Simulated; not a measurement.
# InCu2: guest atoms put in, part 2 of 3

Aim: for InCu2, test it as a host for H.

DFT PBE, scalar-relativistic, plane waves, PAW.

## (7) More of the same log: 6 H put on empty site 1 of 1 host cells, relaxed

The log, continued:

```text
SCF iter   7: F=-37784.127957 eV  HF=-37784.127957 eV  |F-HF|=0.00e0  |Δ(HF+E_count)|=  7.28e-12  Δρ=1.88e-8  dr2=2.25e-13  ethr=1.00e-12  ⟨swp⟩=1.1  Hψ=7814  notcnv=0
SCF 4 converged in 7 iterations: F = -37784.127957 eV  dr2 = 2.25e-13
relax step   4: F+E_penalty+E_count = -37784.12795737 eV  Δ(F+E_penalty+E_count) = -9.424e-5 eV  max|allowed force component| = 1.203e-16 eV/Å  Δτ_max = 0.0000 Å  P = -0.008 GPa  Ω = 122.419 Å³  stress off target by 1.12e-2 GPa  SCF on the basis re-selected at this cell (its energy is not comparable with the rows above)  (7 SCF iters)
basis re-selected at this cell: Δ(F+E_penalty+E_count) = -9.424e-5 eV, ΔP = -0.000 GPa vs the last step (what re-selecting the basis moved, of the pressure what is left beyond the Pulay correction that the steps carried, after the strain that the cell walked since its last selection, with what the two solves' SCF thresholds leave and, on support functions, any second-order correction that the steps lacked; it is no measure of the basis error at this ecutwfc). This SCF's stress stands 1.12e-2 GPa from its target on what of the cell is left free (relax.cell.stress_tol is 1.20e-1 GPa) and its largest allowed force component is 1.20e-16 eV/Å (relax.f_tol is 2.50e-2 eV/Å): within both
SCF converged after 7 iterations
Free energy (F): -37784.127957 eV
Harris-Foulkes:  -37784.127957 eV  (|F-HF|=0.00e0)
Internal energy: -37784.120491 eV  (E = F + TS)
E sigma→0 (E₀):  -37784.124224 eV
Entropy (-TS):   -0.007466 eV (-0.622 meV/atom)
Fermi energy:    11.540623 eV
--- Per-component energies (eV) ---
  E_band       = -1846.874894
  E_kinetic    = 1758.834637
  E_local      = -21967.561147  (includes V_loc(G=0)·N_el)
  E_nonlocal   = 2335.383887
  E_hartree    = 9608.988499
  E_xc         = -835.284948
  E_vxc        = -720.854383  (∫ρ·V_xc dr)
  E_paw        = -14992.685412  (= ΣΔE_a)
  E_vpaw       = -2470.650691  (= ΣTr[D̂ρ^β])
  E_aug_tail   = -0.004140  (compensation charges beyond the density's cutoff)
  E_ewald      = -13691.791867
  E_smearing   = -0.007466  (= −TS)
  E_closure    = 0.000000  (closes the sum)
  Σ components = -37784.127957   (vs F -37784.127957, Δ=0.00e0)
--- Forces (eV/Å), atoms counted from 1 ---
  atom   1  In     0.00000000    -0.00000000    -0.00000000
  atom   2  In    -0.00000000     0.00000000     0.00000000
  atom   3  Cu     0.00000000    -0.00000000    -0.00000000
  atom   4  Cu     0.00000000     0.00000000     0.00000000
  atom   5  Cu     0.00000000    -0.00000000     0.00000000
  atom   6  Cu     0.00000000     0.00000000     0.00000000
  atom   7  H      0.00000000     0.00000000     0.00000000
  atom   8  H      0.00000000    -0.00000000    -0.00000000
  atom   9  H      0.00000000    -0.00000000    -0.00000000
  atom  10  H      0.00000000    -0.00000000     0.00000000
  atom  11  H      0.00000000    -0.00000000    -0.00000000
  atom  12  H      0.00000000     0.00000000     0.00000000
  max |Σ_I F_I| component: 2.31e-18 eV/Å
--- Stress (GPa, compression-positive) ---
       -0.011194      -0.000000       0.000000
       -0.000000      -0.011194       0.000000
        0.000000       0.000000      -0.002118
  P = ⅓ Tr σ = -0.0082 GPa (-0.082 kbar)
--- Band table (eV; the first three rows and the last of 57) ---
  k-point 0: bands = ["-101.5383", "-101.5382", "-101.1011", "-101.1011", "-58.9824", "-58.9824", "-58.9823", "-58.9823", "-58.8136", "-58.8136", "-58.5329", "-58.5325", "-58.4838", "-58.4838", "-58.4837", "-58.4837", "-3.3394", "-3.3043", "-3.3043", "-3.3034", "-3.3026", "-3.3026", "-3.2986", "-3.2986", "-3.2299", "-3.2299", "0.4142", "2.5343", "4.1778", "6.7809", "6.7809", "7.1311", "7.1311", "7.5103", "7.7368", "7.7368", "7.9893", "7.9893", "8.2904", "8.2904", "8.4723", "8.6486", "8.6486", "8.7242", "8.8332", "8.8332", "9.0045", "9.0065", "9.0065", "10.7071", "10.7071", "12.0042", "12.0042", "12.7366", "13.4981", "13.6954", "13.7658", "13.7658", "14.2610", "14.4610", "14.4610", "15.1675", "15.9213", "15.9213", "16.2117", "17.1323"]
  k-point 1: bands = ["-101.5383", "-101.5382", "-101.1011", "-101.1011", "-58.9824", "-58.9824", "-58.9824", "-58.9824", "-58.8136", "-58.8136", "-58.5328", "-58.5325", "-58.4838", "-58.4838", "-58.4838", "-58.4838", "-3.3329", "-3.3089", "-3.3089", "-3.3075", "-3.3059", "-3.3059", "-3.2826", "-3.2826", "-3.2382", "-3.2382", "0.5842", "1.8891", "5.0826", "6.8265", "6.8265", "7.0724", "7.0724", "7.3047", "7.7567", "7.7567", "7.9087", "7.9087", "8.4279", "8.4279", "8.5654", "8.6561", "8.6561", "8.7280", "8.8306", "8.8306", "8.9551", "8.9551", "9.0123", "10.7644", "10.8012", "10.8012", "11.6321", "11.6321", "13.7879", "13.9791", "13.9791", "14.2803", "14.7814", "15.1221", "15.1221", "15.3500", "15.3500", "15.5144", "16.0045", "17.9387"]
  k-point 2: bands = ["-101.5383", "-101.5383", "-101.1011", "-101.1011", "-58.9824", "-58.9824", "-58.9824", "-58.9824", "-58.8136", "-58.8136", "-58.5326", "-58.5326", "-58.4838", "-58.4838", "-58.4838", "-58.4838", "-3.3190", "-3.3190", "-3.3090", "-3.3090", "-3.3090", "-3.3090", "-3.2589", "-3.2589", "-3.2589", "-3.2589", "1.0906", "1.0906", "6.4650", "6.4650", "6.9432", "6.9432", "6.9432", "6.9432", "7.8135", "7.8135", "7.8135", "7.8135", "8.6144", "8.6144", "8.6144", "8.6144", "8.7206", "8.7206", "8.8546", "8.8546", "8.8546", "8.8546", "9.3500", "9.3500", "11.1099", "11.1099", "11.1099", "11.1099", "14.0609", "14.0609", "14.5403", "14.5403", "14.5403", "14.5403", "14.8796", "14.8796", "16.5071", "16.5071", "16.5071", "16.5071"]
  k-point 56: bands = ["-101.5382", "-101.5382", "-101.1011", "-101.1011", "-58.9824", "-58.9824", "-58.9823", "-58.9823", "-58.8136", "-58.8136", "-58.5326", "-58.5326", "-58.4838", "-58.4838", "-58.4838", "-58.4838", "-3.3334", "-3.3334", "-3.3031", "-3.3031", "-3.3005", "-3.3005", "-3.2859", "-3.2859", "-3.2423", "-3.2423", "3.5375", "3.5375", "4.1245", "4.1245", "6.0691", "6.0691", "7.6689", "7.6689", "8.0218", "8.0218", "8.1434", "8.1434", "8.2244", "8.2244", "8.3449", "8.3449", "8.4248", "8.4248", "8.7081", "8.7081", "8.7112", "8.7112", "8.8587", "8.8587", "9.1495", "9.1495", "11.1072", "11.1072", "11.7710", "11.7710", "12.6752", "12.6752", "14.2631", "14.2631", "18.0021", "18.0021", "18.1014", "18.1014", "20.4386", "20.4386"]
--- Relaxed structure (3 steps of the walk, 3 accepted, 1 SCFs on fresh bases) ---
  F+E_penalty+E_count = -37784.12795737 eV   max|allowed force component| = 1.203e-16 eV/Å   (the final SCF, on the basis selected at the relaxed cell)
  cell:  # Å, volume = 122.4195 Å³
    - [4.400323276362903, -2.8857541235730112e-11, 0.0]
    - [-2.20016163815646, 3.8107917422086763, 0.0]
    - [0.0, 0.0, 7.30046795826968]
  atoms:
    - { symbol: In, position: [0.33333333333333326, 0.6666666666666666, 0.7499999999999999] }
    - { symbol: In, position: [0.6666666666666667, 0.33333333333333326, 0.25] }
    - { symbol: Cu, position: [0.33333333333333326, 0.6666666666666666, 0.25] }
    - { symbol: Cu, position: [0.6666666666666667, 0.33333333333333326, 0.7499999999999999] }
    - { symbol: Cu, position: [-1.2958152850688442e-35, 1.5557684199747762e-35, 1.1899392726042126e-37] }
    - { symbol: Cu, position: [-1.8860410799167573e-35, -1.812322197501617e-35, 0.5] }
    - { symbol: H, position: [-5.551115123125783e-17, 0.4999999999999999, -5.304548564621192e-38] }
    - { symbol: H, position: [0.5, 0.0, 0.5] }
    - { symbol: H, position: [0.49999999999999994, 0.4999999999999999, 1.534018098417479e-37] }
    - { symbol: H, position: [-5.551115123125783e-17, 0.4999999999999999, 0.5] }
    - { symbol: H, position: [0.5, 0.0, 5.017816209776797e-38] }
    - { symbol: H, position: [0.49999999999999994, 0.4999999999999999, 0.5] }
```

It took 1.9 min on 2 threads of Intel Xeon at 2.50GHz (Skylake/Cascade Lake), shared host; peak memory 0.69 GiB.

The steps of the relaxation:

| step | energy from step 1 (eV/cell) | largest force component (eV/Å) | pressure (GPa) | volume (Å³) |
| --- | --- | --- | --- | --- |
| 1 | 0.0000 | 0.0000 | 0.07 | 122.30 |
| 2 | 0.0003 | 0.0000 | -0.13 | 122.61 |
| 3 | 0.0000 | 0.0000 | -0.01 | 122.42 |
| 4 | -0.0001 | 0.0000 | -0.01 | 122.42 |

Step 1 is the start. Step 4 repeats the geometry before on a plane-wave basis chosen anew for that cell, so the energy can jump there without any move; the table keeps such jumps.

| input's cell | before | after | change |
| --- | --- | --- | --- |
| a (Å) | 4.402 | 4.400 | -0.0 % |
| b (Å) | 4.402 | 4.400 | -0.0 % |
| c (Å) | 7.288 | 7.300 | +0.2 % |
| volume (Å³/atom) | 10.19 | 10.20 | +0.1 % |

[end of part 2 of 3]
